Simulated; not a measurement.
# C2H5BrSi: one molecule under many settings

Aim: run C2H5BrSi under a spread of inputs, and see what each costs and gives.

Program: an electronic-structure code, Gaussian basis. Level of theory: the settings change from run to run. These are calculated values, not measurements.

### 1 The relaxed structure

The geometry comes from an earlier relaxation with PBE0-D4 in a triple-zeta def2 set; it is a stationary point, not always the lowest conformer.

SMILES `CC[Si]Br`, 9 atoms, charge 0, spin multiplicity 1.

Atoms are counted from 1 here; the program's logs count them from 0.

Bond lengths: C1–C2 1.518 Å, C1–H5 1.092 Å, C1–H6 1.093 Å, C1–H7 1.092 Å, C2–Si3 1.893 Å, C2–H8 1.104 Å, C2–H9 1.104 Å, Si3–Br4 2.262 Å. Angles: C2–C1–H5 111.2°, C2–C1–H6 111.5°, C2–C1–H7 111.2°, H5–C1–H6 107.9°, H5–C1–H7 106.9°, H6–C1–H7 107.9°, C1–C2–Si3 124.2°, C1–C2–H8 111.2°, C1–C2–H9 111.2°, Si3–C2–H8 102.6°, Si3–C2–H9 102.5°, H8–C2–H9 102.8°, C2–Si3–Br4 102.0°.

### 2 CCSD(T)/aug-cc-pVDZ

Set apart from the defaults: density fitting with cc-pVTZ-jkfit.

Input file in.yaml:

```yaml
crystal:
  periodic: [false, false, false]
  atoms:
    - {symbol: C, position_ang: [0.085148, 0.945053, -0.004187]}
    - {symbol: C, position_ang: [-0.334398, -0.397674, 0.566231]}
    - {symbol: Si, position_ang: [0.006286, -2.061614, -0.269122]}
    - {symbol: Br, position_ang: [1.086338, -1.428747, -2.153577]}
    - {symbol: H, position_ang: [-0.360495, 1.113697, -0.986263]}
    - {symbol: H, position_ang: [-0.215826, 1.769383, 0.647656]}
    - {symbol: H, position_ang: [1.167645, 0.998142, -0.134467]}
    - {symbol: H, position_ang: [0.077748, -0.548463, 1.578762]}
    - {symbol: H, position_ang: [-1.424047, -0.436077, 0.737866]}
basis:
  gaussian: {orbitals: aug-cc-pVDZ, fitting: {mean_field: cc-pVTZ-jkfit}}
hamiltonian: {xc: {name: HF}}
correlation: {method: ccsd_t}
```

On the command line:

```sh
$ dft run in.yaml --threads 4 --pin off --events-out ev --progress --plain --max-ram 10444MiB
```

The program printed:

```text
Functional definition: HF
  name "HF"
  cite "Fock, Z. Phys. 61, 126 (1930) doi:10.1007/BF01340294"
  parent pbe
  exchange = exact_x
  correlation = 0
636 factors; integrals over basis functions are off by at most 2.7e-1 eV
mean field evaluation 1: about -79997.2491 eV, gradient 3.6e1 eV
mean field evaluation 2: about -80000.1000 eV, gradient 1.8e1 eV
mean field evaluation 4: about -80001.0171 eV, gradient 6.6e-1 eV
mean field evaluation 8: about -79997.2521 eV, gradient 3.6e1 eV
mean field -80001.02027970 eV, -2939.9832686398 hartree, gradient 1.9e-6 eV, S^2 0.000000; 0 other end points of the search recorded, 0 dependent functions left out; unrestricted orbitals would lower it
mean field evaluation 16: about -80001.0420 eV, gradient 1.1e-1 eV
16 core orbitals not correlated: weight in the atoms' cores, before any rotation towards them, 1.000 or more for the frozen orbitals, at most 0.000 for the correlated occupied ones
reference -80001.02027970 eV, -2939.9832686398 hartree; 17, 17 occupied and 121, 121 virtual orbitals, 636 factors
second order -14.30974474 eV of doubles, -0.00000000 eV of singles
cycle   1  -15.19300878 eV  change   -8.8e-1 eV  update   9.6e-2
cycle   2  -15.61604962 eV  change   -4.2e-1 eV  update   3.1e-2
cycle   3  -15.69750858 eV  change   -8.1e-2 eV  update   1.5e-2
cycle   4  -15.69070347 eV  change    6.8e-3 eV  update   4.6e-3
cycle   5  -15.68962243 eV  change    1.1e-3 eV  update   1.8e-3
cycle   6  -15.68971017 eV  change   -8.8e-5 eV  update   6.0e-4
cycle   7  -15.68959972 eV  change    1.1e-4 eV  update   2.1e-4
cycle   8  -15.68962703 eV  change   -2.7e-5 eV  update   7.6e-5
cycle   9  -15.68963208 eV  change   -5.0e-6 eV  update   2.7e-5
perturbative correction -0.54612131 eV, -0.0200695881 hartree
Total energy: -80017.25603309 eV, -2940.5799215719 hartree
```

Run time: 6 s. Hardware: 4 threads of Intel Xeon 6975P-C, shared host; peak memory 1.1 GiB.

T1 0.011.

### 3 B97M-V/STO-3G

Set apart from the defaults: atoms shaken by 0.03 Å, a point charge of 2.00 e beside it.

Input file in.yaml:

```yaml
crystal:
  periodic: [false, false, false]
  atoms:
    - {symbol: C, position_ang: [0.014590, 0.915408, -0.013161]}
    - {symbol: C, position_ang: [-0.336335, -0.395744, 0.557364]}
    - {symbol: Si, position_ang: [0.047148, -2.038679, -0.284353]}
    - {symbol: Br, position_ang: [1.096778, -1.457689, -2.120653]}
    - {symbol: H, position_ang: [-0.308178, 1.124222, -1.018745]}
    - {symbol: H, position_ang: [-0.244038, 1.791268, 0.659589]}
    - {symbol: H, position_ang: [1.173693, 1.050914, -0.126922]}
    - {symbol: H, position_ang: [0.086841, -0.578666, 1.603799]}
    - {symbol: H, position_ang: [-1.389850, -0.469280, 0.752512]}
basis:
  gaussian: {orbitals: STO-3G, point_charges: [{charge: 2.00, position_ang: [5.915, -0.987, 0.950]}]}
hamiltonian: {xc: {name: B97M-V}}
output: {forces: true}
```

Same command.

The program printed:

```text
Functional definition: B97M-V
  name "B97M-V"
  cite "Mardirossian & Head-Gordon, J. Chem. Phys. 142, 074111 (2015) doi:10.1063/1.4907719"
  cite "Becke, J. Chem. Phys. 107, 8554 (1997) doi:10.1063/1.475007"
  cite "Vydrov & Van Voorhis, J. Chem. Phys. 133, 244103 (2010) doi:10.1063/1.3521275"
  # Of w^i u^j: cxij and so on, Table III.
  parameter cx00 = 1.000
  parameter cx01 = 1.308
  parameter cx02 = 1.901
  parameter cx10 = 0.416
  parameter cx11 = 3.070
  parameter css00 = 1.000
  parameter css02 = -1.855
  parameter css10 = -5.668
  parameter css32 = -20.497
  parameter css42 = -20.364
  parameter cos00 = 1.000
  parameter cos01 = 1.573
  parameter cos03 = -6.298
  parameter cos10 = 2.535
  parameter cos32 = -6.427
  parameter b = 6.0
  parameter c = 0.01
  gx(w, u) = cx00 + cx01*u + cx02*u^2 + (cx10 + cx11*u)*w
  gss(w, u) = css00 + css02*u^2 + css10*w + (css32*w^3 + css42*w^4)*u^2
  gos(w, u) = cos00 + cos01*u + cos03*u^3 + cos10*w + cos32*w^3*u^2
  exchange = spin_sum(e_x_unif_s*gx(b97_w, b97_u_x))
  correlation = spin_sum(e_c_pw_mod_same_spin*gss(b97_w, b97_u_same))
      + integral(e_c_pw_mod_opposite_spin*gos(b97_w_opposite, b97_u_opposite)) + vv10(b, c)
486 factors; integrals over basis functions are off by at most 2.8e-5 eV
mean field evaluation 1: about -79189.5299 eV, gradient 1.4e1 eV
mean field evaluation 2: about -79187.7040 eV, gradient 2.5e1 eV
mean field evaluation 4: about -79190.5142 eV, gradient 1.2e0 eV
mean field evaluation 8: about -79190.4413 eV, gradient 2.6e-2 eV
mean field -79190.44132412 eV, -2910.1950414525 hartree, gradient 4.3e-5 eV, S^2 0.000000; 0 other end points of the search recorded, 0 dependent functions left out
the calculation of the forces begins
reference -79190.44135681 eV, -2910.1950426538 hartree; 33, 33 occupied and 9, 9 virtual orbitals, 486 factors
Total energy: -79190.44135681 eV, -2910.1950426538 hartree
Atom 0 at     0.014590     0.915408    -0.013161 Å, force     4.153337     3.851949     0.807741 eV/Å
Atom 1 at    -0.336335    -0.395744     0.557364 Å, force     0.630633    -2.151767     1.777270 eV/Å
Atom 2 at     0.047148    -2.038679    -0.284353 Å, force    -0.652080    -1.455022     0.676037 eV/Å
Atom 3 at     1.096778    -1.457689    -2.120653 Å, force     0.663992     0.660595    -0.783576 eV/Å
Atom 4 at    -0.308178     1.124222    -1.018745 Å, force    -1.006867    -0.133487    -0.625514 eV/Å
Atom 5 at    -0.244038     1.791268     0.659589 Å, force    -0.218100    -1.055647    -0.921266 eV/Å
Atom 6 at     1.173693     1.050914    -0.126922 Å, force    -2.091071    -0.648586     0.373343 eV/Å
Atom 7 at     0.086841    -0.578666     1.603799 Å, force    -0.286047     0.747819    -1.302510 eV/Å
Atom 8 at    -1.389850    -0.469280     0.752512 Å, force    -1.209155     0.166456     0.061983 eV/Å
Dipole moment:    -0.344738    -0.026108     0.308513 e Å
```

Wall time 1 s (4 threads of Intel Xeon 6975P-C, shared host).

Largest force 5.722 eV/Å, dipole 2.23 D.

### 4 revPBE/def2-mTZVPP

This run has charge -1, multiplicity 2.

Input file in.yaml:

```yaml
crystal:
  periodic: [false, false, false]
  atoms:
    - {symbol: C, position_ang: [0.085148, 0.945053, -0.004187]}
    - {symbol: C, position_ang: [-0.334398, -0.397674, 0.566231]}
    - {symbol: Si, position_ang: [0.006286, -2.061614, -0.269122]}
    - {symbol: Br, position_ang: [1.086338, -1.428747, -2.153577]}
    - {symbol: H, position_ang: [-0.360495, 1.113697, -0.986263]}
    - {symbol: H, position_ang: [-0.215826, 1.769383, 0.647656]}
    - {symbol: H, position_ang: [1.167645, 0.998142, -0.134467]}
    - {symbol: H, position_ang: [0.077748, -0.548463, 1.578762]}
    - {symbol: H, position_ang: [-1.424047, -0.436077, 0.737866]}
basis:
  gaussian: {orbitals: def2-mTZVPP}
total_charge: -1
magnetization: {spin_polarized: true, initial_magnetization: 1}
hamiltonian: {xc: {name: revPBE}}
output: {forces: true}
```

The command is unchanged.

The program printed:

```text
Functional definition: revPBE
  name "revPBE"
  cite "Zhang & Yang, Phys. Rev. Lett. 80, 890 (1998) doi:10.1103/PhysRevLett.80.890"
  cite "Perdew, Burke & Ernzerhof, Phys. Rev. Lett. 77, 3865 (1996) doi:10.1103/PhysRevLett.77.3865"
  parameter kappa = 1.245
  parameter beta = 0.06672455060314922
  exchange = pbe_x(kappa = kappa, mu = beta*pi^2/3)
  correlation = pbe_c(beta = beta)
1268 factors; their error is unknown
mean field evaluation 1: about -80067.3114 eV, gradient 3.4e1 eV
mean field evaluation 2: about -80056.0395 eV, gradient 5.5e1 eV
mean field evaluation 4: about -80072.6874 eV, gradient 2.6e0 eV
mean field evaluation 8: about -80072.7273 eV, gradient 4.4e-2 eV
mean field evaluation 16: about -80072.6833 eV, gradient 1.5e-4 eV
mean field -80072.68326701 eV, -2942.6168348485 hartree, gradient 1.8e-5 eV, S^2 0.756644; 0 other end points of the search recorded, 0 dependent functions left out
the calculation of the forces begins
reference -80072.68331280 eV, -2942.6168365312 hartree; 34, 33 occupied and 92, 93 virtual orbitals, 1268 factors
Total energy: -80072.68331280 eV, -2942.6168365312 hartree
Atom 0 at     0.085148     0.945053    -0.004187 Å, force    -0.065689     0.084706     0.133231 eV/Å
Atom 1 at    -0.334398    -0.397674     0.566231 Å, force    -0.426062     0.474156     0.798753 eV/Å
Atom 2 at     0.006286    -2.061614    -0.269122 Å, force    -0.616959    -2.117322     0.866749 eV/Å
Atom 3 at     1.086338    -1.428747    -2.153577 Å, force     1.025341     0.544189    -1.799643 eV/Å
Atom 4 at    -0.360495     1.113697    -0.986263 Å, force    -0.107089     0.045435    -0.311841 eV/Å
Atom 5 at    -0.215826     1.769383     0.647656 Å, force    -0.093533     0.438122     0.227062 eV/Å
Atom 6 at     1.167645     0.998142    -0.134467 Å, force     0.326141     0.012910    -0.070761 eV/Å
Atom 7 at     0.077748    -0.548463     1.578762 Å, force     0.158751     0.241289     0.178337 eV/Å
Atom 8 at    -1.424047    -0.436077     0.737866 Å, force    -0.200900     0.276515    -0.021886 eV/Å
Dipole moment:     0.197472     0.777313    -0.257929 e Å
```

Wall time 1 s (4 threads of Intel Xeon 6975P-C, shared host).

Largest force 2.370 eV/Å, ⟨S²⟩ 0.757.

### 5 r2SCAN/cc-pVTZ

Set apart from the defaults: atoms shaken by 0.03 Å.

Input file in.yaml:

```yaml
crystal:
  periodic: [false, false, false]
  atoms:
    - {symbol: C, position_ang: [0.093312, 0.981439, 0.012942]}
    - {symbol: C, position_ang: [-0.316651, -0.391459, 0.531232]}
    - {symbol: Si, position_ang: [0.055848, -2.101795, -0.265953]}
    - {symbol: Br, position_ang: [1.090915, -1.389736, -2.114543]}
    - {symbol: H, position_ang: [-0.324601, 1.141691, -0.957578]}
    - {symbol: H, position_ang: [-0.190125, 1.703766, 0.653029]}
    - {symbol: H, position_ang: [1.147953, 1.066010, -0.159855]}
    - {symbol: H, position_ang: [0.047147, -0.559179, 1.592379]}
    - {symbol: H, position_ang: [-1.446416, -0.390270, 0.773330]}
basis:
  gaussian: {orbitals: cc-pVTZ}
hamiltonian: {xc: {name: r2SCAN}}
```

Launched as before.

The program printed:

```text
Functional definition: r2SCAN
  name "r2SCAN"
  cite "Furness, Kaplan, Ning, Perdew & Sun, J. Phys. Chem. Lett. 11, 8208 (2020) doi:10.1021/acs.jpclett.0c02405"
  cite "Furness, Kaplan, Ning, Perdew & Sun, J. Phys. Chem. Lett. 11, 9248 (2020) doi:10.1021/acs.jpclett.0c03077"
  parent r2scan
  parameter k0 = 0.174
  parameter k1 = 0.065
  parameter a1 = 4.9479
  exchange = r2scan_x(k0 = k0, k1 = k1, a1 = a1)
  correlation = r2scan_c
1277 factors; their error is unknown
mean field evaluation 1: about -80068.6918 eV, gradient 6.6e1 eV
mean field evaluation 2: about -80002.8402 eV, gradient 1.3e2 eV
mean field evaluation 4: about -80079.0093 eV, gradient 9.3e0 eV
mean field evaluation 8: about -80079.2578 eV, gradient 3.3e-1 eV
mean field evaluation 16: about -80079.2235 eV, gradient 5.1e-4 eV
mean field -80079.22346910 eV, -2942.8571828422 hartree, gradient 6.8e-5 eV, S^2 0.000000; 0 other end points of the search recorded, 0 dependent functions left out
reference -80079.22347965 eV, -2942.8571832301 hartree; 33, 33 occupied and 174, 174 virtual orbitals, 1277 factors
Total energy: -80079.22347965 eV, -2942.8571832301 hartree
```

It took 1.8 s on 4 threads of Intel Xeon 6975P-C, shared host.

(Continued in part 2 of 2.)
